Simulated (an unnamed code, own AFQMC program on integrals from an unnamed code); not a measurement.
# CuN₂H₅ (singlet): quantum Monte Carlo beside coupled cluster, def2-TZVP, part 2 of 2

unnamed code, Gaussian basis, and an in-house AFQMC program on its integrals; all values are calculated; def2-TZVP, frozen cores. Earlier steps stand in the parts before.

**9. wB97M-V (unrestricted)**

in.yaml reads:

```yaml
crystal:
  periodic: [false, false, false]
  atoms:
    - {symbol: N, position_ang: [-0.176111, 1.506289, -1.546219]}
    - {symbol: Cu, position_ang: [0.001423, 0.226191, -0.262215]}
    - {symbol: N, position_ang: [0.315829, -1.197891, 1.035760]}
    - {symbol: H, position_ang: [-1.103753, 1.454378, -1.976013]}
    - {symbol: H, position_ang: [-0.162153, 2.438927, -1.124484]}
    - {symbol: H, position_ang: [1.151879, -1.743443, 0.819005]}
    - {symbol: H, position_ang: [0.438134, -0.829907, 1.980375]}
    - {symbol: H, position_ang: [-0.465248, -1.854553, 1.073792]}
basis:
  gaussian: {orbitals: def2-TZVP}
magnetization: {spin_polarized: true, initial_magnetization: 0}
hamiltonian: {xc: {name: wB97M-V}}
output: {orbitals: {seedname: orbitals}}
```

Run with:

```bash
dft run in.yaml --threads 1 --pin off --events-out ev --progress --plain --max-ram 8192MiB --backend cpu
```

The log of the run, cut to the lines that bear on the results:

```text
Functional definition: wB97M-V
  name "wB97M-V"
  cite "Mardirossian & Head-Gordon, J. Chem. Phys. 144, 214110 (2016) doi:10.1063/1.4952647"
  cite "Becke, J. Chem. Phys. 107, 8554 (1997) doi:10.1063/1.475007"
  cite "Vydrov & Van Voorhis, J. Chem. Phys. 133, 244103 (2010) doi:10.1063/1.3521275"
  # Of w^i u^j: cxij and so on, Table III.
[...]
  gx(w, u) = 1 - cx + cx01*u + cx10*w
  gss(w, u) = css00 + css04*u^4 + css10*w + css20*w^2 + css43*w^4*u^3
  gos(w, u) = cos00 + cos10*w + (cos20 + cos21*u)*w^2 + (cos60 + cos61*u)*w^6
[...]
      + integral(e_c_pw_mod_opposite_spin*gos(b97_w_opposite, b97_u_opposite)) + vv10(b, c)
1061 factors; their error is unknown
243 factors; integrals over basis functions are off by at most 1.5e-5 eV
[...]
mean field -47700.65668072 eV, -1752.9668003500 hartree, gradient 8.1e-5 eV, S^2 0.000000; 0 other end points of the search recorded, 0 dependent functions left out
reference -47700.65674097 eV, -1752.9668025643 hartree; 24, 24 occupied and 113, 113 virtual orbitals, 1061 factors
Total energy: -47700.65674097 eV, -1752.9668025643 hartree
```

Wall time 17 s (1 thread of AMD EPYC 7R13 (Zen 3), shared host); peak memory 0.73 GiB.

From the report: ⟨S²⟩ of the determinant 0.000 (pure singlet: 0.00).

**10. B2PLYP (unrestricted)**

in.yaml, as its differences from that of step 9:

```diff
@@ -14,3 +14,3 @@
 magnetization: {spin_polarized: true, initial_magnetization: 0}
-hamiltonian: {xc: {name: wB97M-V}}
-output: {orbitals: {seedname: orbitals}}
+hamiltonian: {xc: {name: B2PLYP}}
+correlation: {electrons: outside_noble_gas}
```

The command is unchanged.

The log of the run, cut to the lines that bear on the results:

```text
Functional definition: B2PLYP
  name "B2PLYP"
  cite "Grimme, J. Chem. Phys. 124, 034108 (2006) doi:10.1063/1.2148954"
  cite "Becke, Phys. Rev. A 38, 3098 (1988) doi:10.1103/PhysRevA.38.3098"
  cite "Lee, Yang & Parr, Phys. Rev. B 37, 785 (1988) doi:10.1103/PhysRevB.37.785"
[...]
1115 factors; integrals over basis functions are off by at most 1.3e-3 eV
[...]
mean field -47685.72011056 eV, -1752.4178915210 hartree, gradient 2.5e-6 eV, S^2 0.000000; 1 other end points of the search recorded, 0 dependent functions left out
11 core orbitals not correlated: weight in the atoms' cores, before any rotation towards them, 1.000 or more for the frozen orbitals, at most 0.000 for the correlated occupied ones
reference -47685.72027080 eV, -1752.4178974097 hartree; 13, 13 occupied and 113, 113 virtual orbitals, 1115 factors
second order -30.63302198 eV of doubles, -0.00000000 eV of singles
Total energy: -47693.99118673 eV, -1752.7218479640 hartree
```

It took 10 s on 1 thread of AMD EPYC 7R13 (Zen 3), shared host; peak memory 1.9 GiB.

From the report: ⟨S²⟩ of the determinant 0.000 (pure singlet: 0.00).

**11. Phaseless AFQMC, CISD trial on RHF**

It reads the integrals that the CCSD(T) run on this determinant wrote.

Run with:

```bash
afqmc ham --method phaseless --trial cisd --walkers 1400 --populations 20 --least-time 60 --time-step 0.005 --steps-per-block 50 --equilibration-blocks 40 --max-blocks 4000 --target-error 0.0003 --factor-cut 1e-05 --seed 4063 --release-times 0.24,0.48,0.8,1.2 --release-step 0.04 --release-every 5 --taylor-order 6
```

The log of the run:

```text
orbitals 126  electrons 13 13  factors 1019 of 1115
reference energy -1750.78760290 Eh
CCSD correlation -0.86335143 Eh in 18 cycles, weight of the determinant in the CISD state 0.7937
energy of the start -1751.650947 Eh
 block  time / (1/Eh)  mean weight  energy / Eh
     1     0.250  1.0004  -1751.634516
     2     0.500  1.0009  -1751.654887
     3     0.750  1.0002  -1751.664243
     4     1.000  0.9996  -1751.674487
     5     1.250  0.9991  -1751.677693
     6     1.500  0.9991  -1751.680013
     7     1.750  1.0001  -1751.682749
     8     2.000  0.9994  -1751.687502
     9     2.250  1.0009  -1751.682947
    10     2.500  1.0003  -1751.692555
    11     2.750  0.9993  -1751.683344
    16     4.000  0.9984  -1751.691565
    21     5.250  0.9992  -1751.690589
    26     6.500  1.0003  -1751.688168
    31     7.750  0.9994  -1751.687052
    36     9.000  1.0000  -1751.687651
    41    10.250  0.9994  -1751.681577
    46    11.500  0.9997  -1751.693202
    51    12.750  1.0003  -1751.679749
    56    14.000  0.9995  -1751.690395
    61    15.250  0.9987  -1751.692142
    66    16.500  1.0001  -1751.686475
    71    17.750  1.0010  -1751.688599
    76    19.000  1.0006  -1751.687783
    81    20.250  1.0002  -1751.686014
    86    21.500  1.0000  -1751.684796
    91    22.750  0.9983  -1751.689190
    96    24.000  0.9990  -1751.685089
   101    25.250  1.0003  -1751.688126
   106    26.500  1.0007  -1751.680686
   111    27.750  0.9987  -1751.690020
   116    29.000  0.9999  -1751.679458
   121    30.250  0.9985  -1751.680604
   126    31.500  1.0006  -1751.685909
   131    32.750  0.9998  -1751.686141
   136    34.000  1.0002  -1751.681266
   141    35.250  0.9985  -1751.687445
   146    36.500  1.0001  -1751.689907
   151    37.750  0.9994  -1751.681916
   156    39.000  0.9999  -1751.691104
   161    40.250  0.9995  -1751.690158
   166    41.500  1.0013  -1751.689990
   171    42.750  0.9996  -1751.681081
   176    44.000  0.9996  -1751.682585
   181    45.250  0.9998  -1751.677779
   186    46.500  1.0004  -1751.691096
   191    47.750  1.0003  -1751.683180
   196    49.000  1.0029  -1751.685159
   201    50.250  1.0000  -1751.682308
   206    51.500  1.0008  -1751.692739
   211    52.750  0.9994  -1751.687102
   216    54.000  1.0002  -1751.681149
   221    55.250  0.9995  -1751.689804
   226    56.500  0.9997  -1751.687641
   231    57.750  0.9991  -1751.680471
error from the spread of 20 populations
released: time / (1/Eh)  energy / Eh  error  mean overlap
  0.24  -1751.686248  0.000518  0.9975
  0.48  -1751.687444  0.000559  0.9821
  0.80  -1751.687491  0.000809  0.9645
  1.20  -1751.686761  0.001625  0.9531
energy -1751.685866 +/- 0.000442 Eh
```

Energy -47665.8007 ± 0.0120 eV. Caveats: constraint bias not in the error.

**12. Phaseless AFQMC, single-determinant trial on RHF**

It reads the integrals that the CCSD(T) run on this determinant wrote.

Run with:

```bash
afqmc ham --method phaseless --trial hf --walkers 1400 --populations 20 --least-time 40 --time-step 0.005 --steps-per-block 20 --equilibration-blocks 160 --max-blocks 4000 --target-error 0.0014999999999999998 --factor-cut 1e-05 --seed 6197 --taylor-order 6
```

The log of the run:

```text
orbitals 126  electrons 13 13  factors 1019 of 1115
reference energy -1750.78760290 Eh
CCSD correlation -0.86335143 Eh in 18 cycles, weight of the determinant in the CISD state 0.7937
energy of the start -1750.787603 Eh
 block  time / (1/Eh)  mean weight  energy / Eh
     1     0.100  1.0072  -1751.137469
     2     0.200  1.0081  -1751.322342
     3     0.300  1.0082  -1751.436714
     4     0.400  1.0056  -1751.492132
     5     0.500  1.0048  -1751.530121
     6     0.600  1.0064  -1751.570825
     7     0.700  1.0029  -1751.595790
     8     0.800  1.0040  -1751.631241
     9     0.900  1.0025  -1751.651452
    10     1.000  1.0020  -1751.652691
    14     1.400  0.9999  -1751.648087
    27     2.700  0.9998  -1751.684574
    40     4.000  0.9992  -1751.688923
    53     5.300  0.9986  -1751.696107
    66     6.600  0.9998  -1751.660496
    79     7.900  1.0000  -1751.667047
    92     9.200  1.0000  -1751.691353
   105    10.500  1.0000  -1751.667689
   118    11.800  0.9997  -1751.684900
   131    13.100  1.0012  -1751.721746
   144    14.400  0.9979  -1751.678324
   157    15.700  0.9999  -1751.690657
   170    17.000  0.9992  -1751.673745
   183    18.300  0.9994  -1751.681685
   196    19.600  1.0003  -1751.678385
   209    20.900  1.0018  -1751.695487
   222    22.200  1.0008  -1751.705891
   235    23.500  1.0003  -1751.710343
   248    24.800  1.0000  -1751.716129
   261    26.100  0.9990  -1751.701449
   274    27.400  0.9993  -1751.716124
   287    28.700  0.9998  -1751.681114
   300    30.000  0.9992  -1751.707172
   313    31.300  0.9980  -1751.706672
   326    32.600  1.0003  -1751.708525
   339    33.900  1.0003  -1751.686952
   352    35.200  1.0016  -1751.707381
   365    36.500  1.0008  -1751.726254
   378    37.800  1.0009  -1751.697795
   391    39.100  1.0006  -1751.700920
   404    40.400  0.9997  -1751.691917
   417    41.700  0.9997  -1751.717712
   430    43.000  0.9997  -1751.715086
   443    44.300  0.9999  -1751.670828
   456    45.600  0.9992  -1751.701637
   469    46.900  0.9994  -1751.678372
   482    48.200  0.9994  -1751.719469
   495    49.500  0.9993  -1751.709158
   508    50.800  1.0005  -1751.667198
   521    52.100  0.9991  -1751.691889
   534    53.400  0.9996  -1751.706283
error from the spread of 20 populations
energy -1751.697465 +/- 0.001726 Eh
```

Energy -47666.1163 ± 0.0470 eV. Caveats: constraint bias not in the error.

**13. UHF**

in.yaml, as its differences from that of step 10:

```diff
@@ -14,3 +14,3 @@
 magnetization: {spin_polarized: true, initial_magnetization: 0}
-hamiltonian: {xc: {name: B2PLYP}}
-correlation: {electrons: outside_noble_gas}
+hamiltonian: {xc: hf}
+output: {orbitals: {seedname: orbitals}}
```

Run with:

```bash
dft run in.yaml --threads 1 --pin off --events-out ev --progress --plain --max-ram 24576MiB --backend cuda --devices 0, --max-vram 18GiB
```

The log of the run:

```text
Functional definition: HF
  name "HF"
  cite "Fock, Z. Phys. 61, 126 (1930) doi:10.1007/BF01340294"
  parent pbe
  exchange = exact_x
  correlation = 0
1267 factors; their error is unknown
mean field evaluation 1: about -47633.8700 eV, gradient 5.2e1 eV
mean field evaluation 2: about -47628.8760 eV, gradient 8.9e1 eV
mean field evaluation 4: about -47641.0319 eV, gradient 2.9e0 eV
mean field evaluation 8: about -47641.0818 eV, gradient 1.7e-1 eV
mean field evaluation 16: about -47641.3574 eV, gradient 1.5e-5 eV
mean field -47641.35735234 eV, -1750.7875902266 hartree, gradient 2.3e-5 eV, S^2 0.000000; 0 other end points of the search recorded, 0 dependent functions left out
reference -47641.35735234 eV, -1750.7875902266 hartree; 24, 24 occupied and 113, 113 virtual orbitals, 1267 factors
Total energy: -47641.35735234 eV, -1750.7875902266 hartree
```

It took 5.5 s on 1 × NVIDIA H100 80GB HBM3 with 1 thread of AMD EPYC 7R13 (Zen 3), shared host; peak host memory 2.9 GiB.

From the report: ⟨S²⟩ of the determinant 0.000 (pure singlet: 0.00).

**14. AFQMC on the ladder**

On the RHF determinant, counted from CCSD(T) (a yardstick, not exact):

| level | energy (eV) | from CCSD(T) (kcal/mol) | statistical error (kcal/mol) |
| --- | --- | --- | --- |
| HF | -47641.3577 | +563.06 |  |
| MP2 | -47666.2319 | -10.55 |  |
| CCSD | -47664.8507 | +21.30 |  |
| CCSD(T) | -47665.7742 | 0.00 |  |
| Phaseless AFQMC, CISD trial, step 0.005, 1400 walkers | -47665.8007 | -0.61 | 0.28 |
| Phaseless AFQMC, single-determinant trial, step 0.005, 1400 walkers | -47666.1163 | -7.89 | 1.08 |

The functionals' totals stand on their own zeros and serve differences with other points: PBE -47694.489 eV; r2SCAN -47702.672 eV; PBE0 -47694.381 eV; B3LYP -47706.220 eV; wB97M-V -47700.657 eV; B2PLYP -47693.991 eV.

**15. Summary of results**

The summary covers parts 1 to 2.

| quantity | value |
| --- | --- |
| Phaseless AFQMC, CISD trial on RHF from CCSD(T) | -0.61 ± 0.28 kcal/mol |
| Phaseless AFQMC, single-determinant trial on RHF from CCSD(T) | -7.89 ± 1.08 kcal/mol |

In words: On RHF the phaseless walk with the CISD trial lies -0.61 kcal/mol from CCSD(T), within three error bars. A single-determinant trial moves the result by -7.28 kcal/mol. Error bars are statistical and leave out the constraint, the time step and what remains of the start.
